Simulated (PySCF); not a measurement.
# CdGe (triplet): basis, grid and Hamiltonian, part 2 of 3

PySCF 2.14.0; each run moves one setting of the base script, with the edits that it forces. Earlier steps stand in the parts before.

**3. Density fitting weigend**

Run 1 changes density fitting: none → weigend.

input.py

```python
from pyscf import gto, dft
from pyscf.geomopt.geometric_solver import optimize

mol = gto.M(
    atom='Cd 0 0 0; Ge 0 0 2.56',
    basis='lanl2dz',
    ecp={'Cd': 'lanl2dz', 'Ge': 'lanl2dz'},
    charge=0,
    spin=2,
    symmetry=True,
    verbose=4,
)
mf = dft.UKS(mol, xc='b3lyp')
mf = mf.density_fit(auxbasis='weigend')
mf.kernel()
g = mf.nuc_grad_method()
g.grid_response = True
mol_eq = optimize(g.as_scanner(), maxsteps=30)
print('optimised geometry (angstrom)')
print(mol_eq.tostring('raw'))
print('orbital energies (hartree):', [e[max(0, n-3):n+3].round(4) for e, n in zip(mf.mo_energy, mol.nelec)])
```

On the command line:

```bash
OMP_NUM_THREADS=1 python input.py
```

Log:

```text
[lines on the frontier levels of each cycle are left out]
[... 30 set-up lines left out, the same as in an earlier log ...]
******** <class 'pyscf.df.df_jk.DFSymAdaptedUKS'> ********
method = DFSymAdaptedUKS
[... 10 set-up lines left out, the same as in an earlier log ...]
direct_scf = False
[... 18 set-up lines left out, the same as in an earlier log ...]
******** <class 'pyscf.df.df.DF'> ********
auxbasis = weigend
init E= -38.0258001073688

cycle= 1 E= -51.2315402274356  delta_E= -13.2  |g|= 1.02  |ddm|= 2.89
cycle= 2 E= -51.5573359601252  delta_E= -0.326  |g|= 0.507  |ddm|= 1.65
cycle= 3 E= -51.7265218241331  delta_E= -0.169  |g|= 0.175  |ddm|= 0.88
cycle= 4 E= -51.7766353280227  delta_E= -0.0501  |g|= 0.0192  |ddm|= 0.353
cycle= 5 E= -51.7775165445957  delta_E= -0.000881  |g|= 0.00336  |ddm|= 0.0566
cycle= 6 E= -51.7775747284966  delta_E= -5.82e-05  |g|= 0.00134  |ddm|= 0.0161
cycle= 7 E= -51.7775888935376  delta_E= -1.42e-05  |g|= 0.000686  |ddm|= 0.00894
cycle= 8 E= -51.7775935261921  delta_E= -4.63e-06  |g|= 0.000196  |ddm|= 0.00673
cycle= 9 E= -51.7775939008377  delta_E= -3.75e-07  |g|= 1.71e-05  |ddm|= 0.00237
cycle= 10 E= -51.7775939014286  delta_E= -5.91e-10  |g|= 2.54e-06  |ddm|= 6.02e-05
Extra cycle  E= -51.777593901425  delta_E= 3.55e-12  |g|= 3.2e-06  |ddm|= 1.15e-05
converged SCF energy = -51.777593901425  <S^2> = 2.0152355  2S+1 = 3.0101399
Create scanner for <class 'pyscf.df.grad.uks.Gradients'>
Create scanner for <class 'pyscf.df.df_jk.DFSymAdaptedUKS'>
input.py

Current date and time:

#|     Arguments passed to driver run_optimizer():      |#
logIni                    <dir>
maxiter                   30
----------------------------------------------------------
Custom engine selected.
Bonds will be generated from interatomic distances less than 1.20 times sum of covalent radii
6 internal coordinates being used (instead of 6 Cartesians)
Internal coordinate system (atoms numbered from 1):
Distance 1-2
Translation-X 1-2
Translation-Y 1-2
Translation-Z 1-2
Rotation-A 1-2
Rotation-B 1-2
Rotation-C 1-2
> ===== Optimization Info: ====
> Job type: Energy minimization
> Maximum number of optimization cycles: 30
> Initial / maximum trust radius (Angstrom): 0.100 / 0.300
> Convergence Criteria:
> Will converge when all 5 criteria are reached:
>  |Delta-E| < 1.00e-06
>  RMS-Grad  < 3.00e-04
>  Max-Grad  < 4.50e-04
>  RMS-Disp  < 1.20e-03
>  Max-Disp  < 1.80e-03
> === End Optimization Info ===

Geometry optimization cycle 1
Cartesian coordinates (Angstrom)
 Atom        New coordinates             dX        dY        dZ
  Cd   0.000000   0.000000   0.000000    0.000000  0.000000  0.000000
  Ge   0.000000   0.000000   2.560000    0.000000  0.000000  0.000000

WARN: Mole.unit (angstrom) is changed to Bohr

New geometry
   1 Cd     0.000000000000   0.000000000000   0.000000000000 AA    0.000000000000   0.000000000000   0.000000000000 Bohr
   2 Ge     0.000000000000   0.000000000000   2.560000000000 AA    0.000000000000   0.000000000000   4.837698878887 Bohr

******** <class 'pyscf.scf.hf.DFSymAdaptedUKS_Scanner'> ********
method = DFSymAdaptedUKS_Scanner
initial guess = minao
damping factor = 0
level_shift factor = 0
DIIS = <class 'pyscf.scf.diis.CDIIS'>
diis_start_cycle = 1
diis_space = 8
diis_damp = 0
SCF conv_tol = 1e-09
SCF conv_tol_grad = None
SCF max_cycles = 50
direct_scf = False
number electrons alpha = 9  beta = 7
XC library pyscf.dft.libxc version 7.0.0
    S. Lehtola, C. Steigemann, M. J.T. Oliveira, and M. A.L. Marques.,  SoftwareX 7, 1–5 (2018)
XC functionals = b3lyp
    P. J. Stephens, F. J. Devlin, C. F. Chabalowski, and M. J. Frisch.,  J. Phys. Chem. 98, 11623 (1994)
radial grids:
    Treutler-Ahlrichs [JCP 102, 346 (1995); DOI:10.1063/1.469408] (M4) radial grids

becke partition: Becke, JCP 88, 2547 (1988); DOI:10.1063/1.454033
pruning grids: <function nwchem_prune>
grids dens level: 3
symmetrized grids: True
atomic radii adjust function: <function treutler_atomic_radii_adjust>
small_rho_cutoff = 0
Freeze 0 electrons in irreps []
    16 free electrons in irreps A1 E1x E1y E2x E2y
Set gradient conv threshold to 3.16228e-05
tot grids = 43032
******** <class 'pyscf.df.df.DF'> ********
auxbasis = weigend
init E= -51.777593901425
cycle= 1 E= -51.7775939013874  delta_E= 3.76e-11  |g|= 5.77e-06  |ddm|= 1.74e-05
Extra cycle  E= -51.7775939012671  delta_E= 1.2e-10  |g|= 1.02e-05  |ddm|= 3.05e-05
converged SCF energy = -51.7775939012671  <S^2> = 2.0152357  2S+1 = 3.01014

******** <class 'pyscf.grad.rhf.Gradients_Scanner'> for <class 'pyscf.scf.hf.DFSymAdaptedUKS_Scanner'> ********
unit = Eh/Bohr
grid_response = True
--------------- DFSymAdaptedUKS_Scanner gradients ---------------
         x                y                z
0 Cd     0.0000000000     0.0000000000     0.0225075996
1 Ge     0.0000000000     0.0000000000    -0.0225075996
----------------------------------------------
cycle 1: E = -51.7775939013  dE = -51.7776  norm(grad) = 0.0318306
Step    0 : Gradient = 2.251e-02/2.251e-02 (rms/max) Energy = -51.7775939013
Hessian Eigenvalues: 5.00000e-02 5.00000e-02 5.00000e-02 ... 5.00000e-02 5.00000e-02 8.16115e-02

Geometry optimization cycle 2
Cartesian coordinates (Angstrom)
 Atom        New coordinates             dX        dY        dZ
  Cd   0.000000   0.000000  -0.072971    0.000000  0.000000 -0.072971
  Ge   0.000000   0.000000   2.632971    0.000000  0.000000  0.072971
New geometry
   1 Cd     0.000000000000   0.000000000000  -0.072970763403 AA    0.000000000000   0.000000000000  -0.137894757931 Bohr
   2 Ge     0.000000000000   0.000000000000   2.632970763403 AA    0.000000000000   0.000000000000   4.975593636818 Bohr

******** <class 'pyscf.scf.hf.DFSymAdaptedUKS_Scanner'> ********
method = DFSymAdaptedUKS_Scanner
initial guess = minao
damping factor = 0
level_shift factor = 0
DIIS = <class 'pyscf.scf.diis.CDIIS'>
diis_start_cycle = 1
diis_space = 8
diis_damp = 0
SCF conv_tol = 1e-09
SCF conv_tol_grad = None
SCF max_cycles = 50
direct_scf = False
number electrons alpha = 9  beta = 7
XC library pyscf.dft.libxc version 7.0.0
    S. Lehtola, C. Steigemann, M. J.T. Oliveira, and M. A.L. Marques.,  SoftwareX 7, 1–5 (2018)
XC functionals = b3lyp
    P. J. Stephens, F. J. Devlin, C. F. Chabalowski, and M. J. Frisch.,  J. Phys. Chem. 98, 11623 (1994)
radial grids:
    Treutler-Ahlrichs [JCP 102, 346 (1995); DOI:10.1063/1.469408] (M4) radial grids

becke partition: Becke, JCP 88, 2547 (1988); DOI:10.1063/1.454033
pruning grids: <function nwchem_prune>
grids dens level: 3
symmetrized grids: True
atomic radii adjust function: <function treutler_atomic_radii_adjust>
small_rho_cutoff = 0
Freeze 0 electrons in irreps []
    16 free electrons in irreps A1 E1x E1y E2x E2y
Set gradient conv threshold to 3.16228e-05
tot grids = 43032
******** <class 'pyscf.df.df.DF'> ********
auxbasis = weigend
init E= -51.7634665437133
cycle= 1 E= -51.7814013055328  delta_E= -0.0179  |g|= 0.0115  |ddm|= 0.0747
cycle= 2 E= -51.7814405675246  delta_E= -3.93e-05  |g|= 0.0103  |ddm|= 0.0435
cycle= 3 E= -51.7815601955967  delta_E= -0.00012  |g|= 0.00313  |ddm|= 0.0239
cycle= 4 E= -51.7815765497867  delta_E= -1.64e-05  |g|= 0.000329  |ddm|= 0.00645
cycle= 5 E= -51.781576824447  delta_E= -2.75e-07  |g|= 0.000114  |ddm|= 0.00119
cycle= 6 E= -51.7815768536816  delta_E= -2.92e-08  |g|= 2.21e-05  |ddm|= 0.000315
cycle= 7 E= -51.7815768549972  delta_E= -1.32e-09  |g|= 4.94e-06  |ddm|= 8.2e-05
cycle= 8 E= -51.7815768551963  delta_E= -1.99e-10  |g|= 2.6e-06  |ddm|= 3.05e-05
Extra cycle  E= -51.7815768552402  delta_E= -4.38e-11  |g|= 1.68e-06  |ddm|= 1.29e-05
converged SCF energy = -51.7815768552402  <S^2> = 2.0145052  2S+1 = 3.0096546

******** <class 'pyscf.grad.rhf.Gradients_Scanner'> for <class 'pyscf.scf.hf.DFSymAdaptedUKS_Scanner'> ********
unit = Eh/Bohr
grid_response = True
--------------- DFSymAdaptedUKS_Scanner gradients ---------------
         x                y                z
0 Cd     0.0000000000     0.0000000000     0.0077247464
1 Ge     0.0000000000     0.0000000000    -0.0077247464
----------------------------------------------
cycle 2: E = -51.7815768552  dE = -0.00398295  norm(grad) = 0.0109244
Step    1 : Displace = 7.297e-02/7.297e-02 (rms/max) Trust = 1.000e-01 (=) Grad = 7.725e-03/7.725e-03 (rms/max) E (change) = -51.7815768552 (-3.983e-03) Quality = 1.283
Hessian Eigenvalues: 5.00000e-02 5.00000e-02 5.00000e-02 ... 5.00000e-02 5.00000e-02 5.36019e-02

Geometry optimization cycle 3
Cartesian coordinates (Angstrom)
 Atom        New coordinates             dX        dY        dZ
  Cd   0.000000   0.000000  -0.111101    0.000000  0.000000 -0.038131
  Ge   0.000000   0.000000   2.671101    0.000000  0.000000  0.038131
New geometry
   1 Cd     0.000000000000   0.000000000000  -0.111101470274 AA    0.000000000000   0.000000000000  -0.209951350855 Bohr
   2 Ge     0.000000000000   0.000000000000   2.671101470274 AA    0.000000000000   0.000000000000   5.047650229741 Bohr

******** <class 'pyscf.scf.hf.DFSymAdaptedUKS_Scanner'> ********
method = DFSymAdaptedUKS_Scanner
initial guess = minao
damping factor = 0
level_shift factor = 0
DIIS = <class 'pyscf.scf.diis.CDIIS'>
diis_start_cycle = 1
diis_space = 8
diis_damp = 0
SCF conv_tol = 1e-09
SCF conv_tol_grad = None
SCF max_cycles = 50
direct_scf = False
number electrons alpha = 9  beta = 7
XC library pyscf.dft.libxc version 7.0.0
    S. Lehtola, C. Steigemann, M. J.T. Oliveira, and M. A.L. Marques.,  SoftwareX 7, 1–5 (2018)
XC functionals = b3lyp
    P. J. Stephens, F. J. Devlin, C. F. Chabalowski, and M. J. Frisch.,  J. Phys. Chem. 98, 11623 (1994)
radial grids:
    Treutler-Ahlrichs [JCP 102, 346 (1995); DOI:10.1063/1.469408] (M4) radial grids

becke partition: Becke, JCP 88, 2547 (1988); DOI:10.1063/1.454033
pruning grids: <function nwchem_prune>
grids dens level: 3
symmetrized grids: True
atomic radii adjust function: <function treutler_atomic_radii_adjust>
small_rho_cutoff = 0
Freeze 0 electrons in irreps []
    16 free electrons in irreps A1 E1x E1y E2x E2y
Set gradient conv threshold to 3.16228e-05
tot grids = 43032
******** <class 'pyscf.df.df.DF'> ********
auxbasis = weigend
init E= -51.7743318622532
cycle= 1 E= -51.7822740977628  delta_E= -0.00794  |g|= 0.00534  |ddm|= 0.0362
cycle= 2 E= -51.782279796804  delta_E= -5.7e-06  |g|= 0.00497  |ddm|= 0.0206
cycle= 3 E= -51.782310789062  delta_E= -3.1e-05  |g|= 0.00139  |ddm|= 0.0116
cycle= 4 E= -51.7823140602062  delta_E= -3.27e-06  |g|= 0.000139  |ddm|= 0.00286
cycle= 5 E= -51.7823141201397  delta_E= -5.99e-08  |g|= 5.35e-05  |ddm|= 0.000555
cycle= 6 E= -51.7823141283401  delta_E= -8.2e-09  |g|= 1.5e-05  |ddm|= 0.00017
cycle= 7 E= -51.7823141295041  delta_E= -1.16e-09  |g|= 6.12e-06  |ddm|= 7.27e-05
cycle= 8 E= -51.7823141298923  delta_E= -3.88e-10  |g|= 2.28e-06  |ddm|= 5.56e-05
Extra cycle  E= -51.7823141299162  delta_E= -2.39e-11  |g|= 1.54e-06  |ddm|= 9.64e-06
converged SCF energy = -51.7823141299162  <S^2> = 2.0138002  2S+1 = 3.0091861

******** <class 'pyscf.grad.rhf.Gradients_Scanner'> for <class 'pyscf.scf.hf.DFSymAdaptedUKS_Scanner'> ********
unit = Eh/Bohr
grid_response = True
--------------- DFSymAdaptedUKS_Scanner gradients ---------------
         x                y                z
0 Cd     0.0000000000     0.0000000000     0.0027645258
1 Ge     0.0000000000     0.0000000000    -0.0027645258
----------------------------------------------
cycle 3: E = -51.7823141299  dE = -0.000737275  norm(grad) = 0.00390963
Step    2 : Displace = 3.813e-02/3.813e-02 (rms/max) Trust = 1.414e-01 (+) Grad = 2.765e-03/2.765e-03 (rms/max) E (change) = -51.7823141299 (-7.373e-04) Quality = 1.325
Hessian Eigenvalues: 3.44189e-02 5.00000e-02 5.00000e-02 ... 5.00000e-02 5.00000e-02 5.00000e-02

Geometry optimization cycle 4
Cartesian coordinates (Angstrom)
 Atom        New coordinates             dX        dY        dZ
  Cd   0.000000   0.000000  -0.132353    0.000000  0.000000 -0.021252
  Ge   0.000000   0.000000   2.692353    0.000000  0.000000  0.021252
New geometry
   1 Cd     0.000000000000   0.000000000000  -0.132353211249 AA    0.000000000000   0.000000000000  -0.250111320967 Bohr
   2 Ge     0.000000000000   0.000000000000   2.692353211249 AA    0.000000000000   0.000000000000   5.087810199853 Bohr

******** <class 'pyscf.scf.hf.DFSymAdaptedUKS_Scanner'> ********
method = DFSymAdaptedUKS_Scanner
initial guess = minao
damping factor = 0
level_shift factor = 0
DIIS = <class 'pyscf.scf.diis.CDIIS'>
diis_start_cycle = 1
diis_space = 8
diis_damp = 0
SCF conv_tol = 1e-09
SCF conv_tol_grad = None
SCF max_cycles = 50
direct_scf = False
number electrons alpha = 9  beta = 7
XC library pyscf.dft.libxc version 7.0.0
    S. Lehtola, C. Steigemann, M. J.T. Oliveira, and M. A.L. Marques.,  SoftwareX 7, 1–5 (2018)
XC functionals = b3lyp
    P. J. Stephens, F. J. Devlin, C. F. Chabalowski, and M. J. Frisch.,  J. Phys. Chem. 98, 11623 (1994)
radial grids:
    Treutler-Ahlrichs [JCP 102, 346 (1995); DOI:10.1063/1.469408] (M4) radial grids

becke partition: Becke, JCP 88, 2547 (1988); DOI:10.1063/1.454033
pruning grids: <function nwchem_prune>
grids dens level: 3
symmetrized grids: True
atomic radii adjust function: <function treutler_atomic_radii_adjust>
small_rho_cutoff = 0
Freeze 0 electrons in irreps []
    16 free electrons in irreps A1 E1x E1y E2x E2y
Set gradient conv threshold to 3.16228e-05
tot grids = 43032
******** <class 'pyscf.df.df.DF'> ********
auxbasis = weigend
init E= -51.7783819805338
cycle= 1 E= -51.7824359314872  delta_E= -0.00405  |g|= 0.00279  |ddm|= 0.0194
cycle= 2 E= -51.7824371266022  delta_E= -1.2e-06  |g|= 0.00265  |ddm|= 0.0109
cycle= 3 E= -51.7824463522936  delta_E= -9.23e-06  |g|= 0.0007  |ddm|= 0.00619
cycle= 4 E= -51.782447184063  delta_E= -8.32e-07  |g|= 7.03e-05  |ddm|= 0.00144
cycle= 5 E= -51.7824472014256  delta_E= -1.74e-08  |g|= 2.85e-05  |ddm|= 0.000295
cycle= 6 E= -51.7824472041607  delta_E= -2.74e-09  |g|= 9.42e-06  |ddm|= 9.99e-05
cycle= 7 E= -51.7824472046869  delta_E= -5.26e-10  |g|= 4.13e-06  |ddm|= 5.01e-05
Extra cycle  E= -51.7824472047996  delta_E= -1.13e-10  |g|= 2.61e-06  |ddm|= 2.08e-05
converged SCF energy = -51.7824472047996  <S^2> = 2.0133426  2S+1 = 3.0088819

******** <class 'pyscf.grad.rhf.Gradients_Scanner'> for <class 'pyscf.scf.hf.DFSymAdaptedUKS_Scanner'> ********
unit = Eh/Bohr
grid_response = True
--------------- DFSymAdaptedUKS_Scanner gradients ---------------
         x                y                z
0 Cd     0.0000000000     0.0000000000     0.0006152631
1 Ge     0.0000000000     0.0000000000    -0.0006152631
----------------------------------------------
cycle 4: E = -51.7824472048  dE = -0.000133075  norm(grad) = 0.000870113
Step    3 : Displace = 2.125e-02/2.125e-02 (rms/max) Trust = 2.000e-01 (+) Grad = 6.153e-04/6.153e-04 (rms/max) E (change) = -51.7824472048 (-1.331e-04) Quality = 1.199
Hessian Eigenvalues: 2.67588e-02 5.00000e-02 5.00000e-02 ... 5.00000e-02 5.00000e-02 5.00000e-02

Geometry optimization cycle 5
Cartesian coordinates (Angstrom)
 Atom        New coordinates             dX        dY        dZ
  Cd   0.000000   0.000000  -0.138437    0.000000  0.000000 -0.006084
  Ge   0.000000   0.000000   2.698437    0.000000  0.000000  0.006084
New geometry
   1 Cd     0.000000000000   0.000000000000  -0.138436884988 AA    0.000000000000   0.000000000000  -0.261607798165 Bohr
   2 Ge     0.000000000000   0.000000000000   2.698436884988 AA    0.000000000000   0.000000000000   5.099306677051 Bohr

******** <class 'pyscf.scf.hf.DFSymAdaptedUKS_Scanner'> ********
method = DFSymAdaptedUKS_Scanner
initial guess = minao
damping factor = 0
level_shift factor = 0
DIIS = <class 'pyscf.scf.diis.CDIIS'>
diis_start_cycle = 1
diis_space = 8
diis_damp = 0
SCF conv_tol = 1e-09
SCF conv_tol_grad = None
SCF max_cycles = 50
direct_scf = False
number electrons alpha = 9  beta = 7
XC library pyscf.dft.libxc version 7.0.0
    S. Lehtola, C. Steigemann, M. J.T. Oliveira, and M. A.L. Marques.,  SoftwareX 7, 1–5 (2018)
XC functionals = b3lyp
    P. J. Stephens, F. J. Devlin, C. F. Chabalowski, and M. J. Frisch.,  J. Phys. Chem. 98, 11623 (1994)
radial grids:
    Treutler-Ahlrichs [JCP 102, 346 (1995); DOI:10.1063/1.469408] (M4) radial grids

becke partition: Becke, JCP 88, 2547 (1988); DOI:10.1063/1.454033
pruning grids: <function nwchem_prune>
grids dens level: 3
symmetrized grids: True
atomic radii adjust function: <function treutler_atomic_radii_adjust>
small_rho_cutoff = 0
Freeze 0 electrons in irreps []
    16 free electrons in irreps A1 E1x E1y E2x E2y
Set gradient conv threshold to 3.16228e-05
tot grids = 43032
******** <class 'pyscf.df.df.DF'> ********
auxbasis = weigend
init E= -51.7813460732037
cycle= 1 E= -51.7824541389117  delta_E= -0.00111  |g|= 0.000774  |ddm|= 0.00547
cycle= 2 E= -51.7824542042517  delta_E= -6.53e-08  |g|= 0.000748  |ddm|= 0.00306
cycle= 3 E= -51.78245495773  delta_E= -7.53e-07  |g|= 0.000192  |ddm|= 0.00175
cycle= 4 E= -51.7824550205857  delta_E= -6.29e-08  |g|= 1.93e-05  |ddm|= 0.000394
cycle= 5 E= -51.782455021994  delta_E= -1.41e-09  |g|= 8.22e-06  |ddm|= 8.36e-05
cycle= 6 E= -51.7824550222465  delta_E= -2.53e-10  |g|= 3.36e-06  |ddm|= 3.1e-05
Extra cycle  E= -51.7824550222912  delta_E= -4.47e-11  |g|= 2.15e-06  |ddm|= 1.37e-05
converged SCF energy = -51.7824550222912  <S^2> = 2.013199  2S+1 = 3.0087864

******** <class 'pyscf.grad.rhf.Gradients_Scanner'> for <class 'pyscf.scf.hf.DFSymAdaptedUKS_Scanner'> ********
unit = Eh/Bohr
grid_response = True
--------------- DFSymAdaptedUKS_Scanner gradients ---------------
         x                y                z
0 Cd     0.0000000000     0.0000000000     0.0000702457
1 Ge     0.0000000000     0.0000000000    -0.0000702457
----------------------------------------------
cycle 5: E = -51.7824550223  dE = -7.81749e-06  norm(grad) = 9.93425e-05
Step    4 : Displace = 6.084e-03/6.084e-03 (rms/max) Trust = 2.828e-01 (+) Grad = 7.025e-05/7.025e-05 (rms/max) E (change) = -51.7824550223 (-7.817e-06) Quality = 1.105
Hessian Eigenvalues: 2.37037e-02 5.00000e-02 5.00000e-02 ... 5.00000e-02 5.00000e-02 5.00000e-02

Geometry optimization cycle 6
Cartesian coordinates (Angstrom)
 Atom        New coordinates             dX        dY        dZ
  Cd   0.000000   0.000000  -0.139221    0.000000  0.000000 -0.000784
  Ge   0.000000   0.000000   2.699221    0.000000  0.000000  0.000784
New geometry
   1 Cd     0.000000000000   0.000000000000  -0.139220992449 AA    0.000000000000   0.000000000000  -0.263089546518 Bohr
   2 Ge     0.000000000000   0.000000000000   2.699220992449 AA    0.000000000000   0.000000000000   5.100788425405 Bohr

******** <class 'pyscf.scf.hf.DFSymAdaptedUKS_Scanner'> ********
method = DFSymAdaptedUKS_Scanner
initial guess = minao
damping factor = 0
level_shift factor = 0
DIIS = <class 'pyscf.scf.diis.CDIIS'>
diis_start_cycle = 1
diis_space = 8
diis_damp = 0
SCF conv_tol = 1e-09
SCF conv_tol_grad = None
SCF max_cycles = 50
direct_scf = False
number electrons alpha = 9  beta = 7
XC library pyscf.dft.libxc version 7.0.0
    S. Lehtola, C. Steigemann, M. J.T. Oliveira, and M. A.L. Marques.,  SoftwareX 7, 1–5 (2018)
XC functionals = b3lyp
    P. J. Stephens, F. J. Devlin, C. F. Chabalowski, and M. J. Frisch.,  J. Phys. Chem. 98, 11623 (1994)
radial grids:
    Treutler-Ahlrichs [JCP 102, 346 (1995); DOI:10.1063/1.469408] (M4) radial grids

becke partition: Becke, JCP 88, 2547 (1988); DOI:10.1063/1.454033
pruning grids: <function nwchem_prune>
grids dens level: 3
symmetrized grids: True
atomic radii adjust function: <function treutler_atomic_radii_adjust>
small_rho_cutoff = 0
Freeze 0 electrons in irreps []
    16 free electrons in irreps A1 E1x E1y E2x E2y
Set gradient conv threshold to 3.16228e-05
tot grids = 43032
******** <class 'pyscf.df.df.DF'> ********
auxbasis = weigend
init E= -51.7823140997734
cycle= 1 E= -51.7824551140914  delta_E= -0.000141  |g|= 9.84e-05  |ddm|= 0.0007
cycle= 2 E= -51.7824551155171  delta_E= -1.43e-09  |g|= 9.36e-05  |ddm|= 0.000385
cycle= 3 E= -51.7824551272456  delta_E= -1.17e-08  |g|= 2.47e-05  |ddm|= 0.00022
cycle= 4 E= -51.7824551282777  delta_E= -1.03e-09  |g|= 3.01e-06  |ddm|= 5e-05
cycle= 5 E= -51.7824551283037  delta_E= -2.6e-11  |g|= 1.8e-06  |ddm|= 1.13e-05
Extra cycle  E= -51.7824551283054  delta_E= -1.73e-12  |g|= 1.98e-06  |ddm|= 6.6e-06
converged SCF energy = -51.7824551283054  <S^2> = 2.0131766  2S+1 = 3.0087716

******** <class 'pyscf.grad.rhf.Gradients_Scanner'> for <class 'pyscf.scf.hf.DFSymAdaptedUKS_Scanner'> ********
unit = Eh/Bohr
grid_response = True
--------------- DFSymAdaptedUKS_Scanner gradients ---------------
         x                y                z
0 Cd     0.0000000000     0.0000000000     0.0000019975
1 Ge     0.0000000000     0.0000000000    -0.0000019975
----------------------------------------------
cycle 6: E = -51.7824551283  dE = -1.06014e-07  norm(grad) = 2.82491e-06
Step    5 : Displace = 7.841e-04/7.841e-04 (rms/max) Trust = 3.000e-01 (+) Grad = 1.998e-06/1.998e-06 (rms/max) E (change) = -51.7824551283 (-1.060e-07) Quality = 1.019
Hessian Eigenvalues: 2.37037e-02 5.00000e-02 5.00000e-02 ... 5.00000e-02 5.00000e-02 5.00000e-02
Converged! =D

    #| If this code has benefited your research, please support us by citing: |#
    #| Wang, L.-P.; Song, C.C. (2016) "Geometry optimization made simple with |#
    #| translation and rotation coordinates", J. Chem, Phys. 144, 214108.     |#
    #|                                     |#
optimised geometry (angstrom)
Cd          0.00000000        0.00000000       -0.13922099
Ge          0.00000000        0.00000000        2.69922099
orbital energies (hartree): [array([-0.2559, -0.1809, -0.1809, -0.109 , -0.0269, -0.0269]), array([-0.6509, -0.4079, -0.2421, -0.0962, -0.0881, -0.0881])]
```

It took 19 s on 1 thread of Intel Xeon Platinum 8488C, shared host; peak memory 0.24 GiB.

The density fitting (weigend) was meant as a poor choice; here it moves the energy by under 1 mEh. Outcome: at the starting geometry E(SCF) = -51.777594 Eh, 10 cycles, ⟨S²⟩ = 2.015, optimised bond 2.838 Å in 6 steps; the optimisation lowers the energy by 0.132 eV.

The weigend set is made for the Coulomb term alone, and here it fits exchange too.

The steps of the relaxation:

```tsv
step	energy from step 1 (hartree)
1	0.000000
2	-0.003983
3	-0.004720
4	-0.004853
5	-0.004861
6	-0.004861
```

The bond:

```tsv
bond	before (Å)	after (Å)	change (Å)
Cd1–Ge2	2.560	2.838	+0.278
```

(Continued in part 3 of 3.)
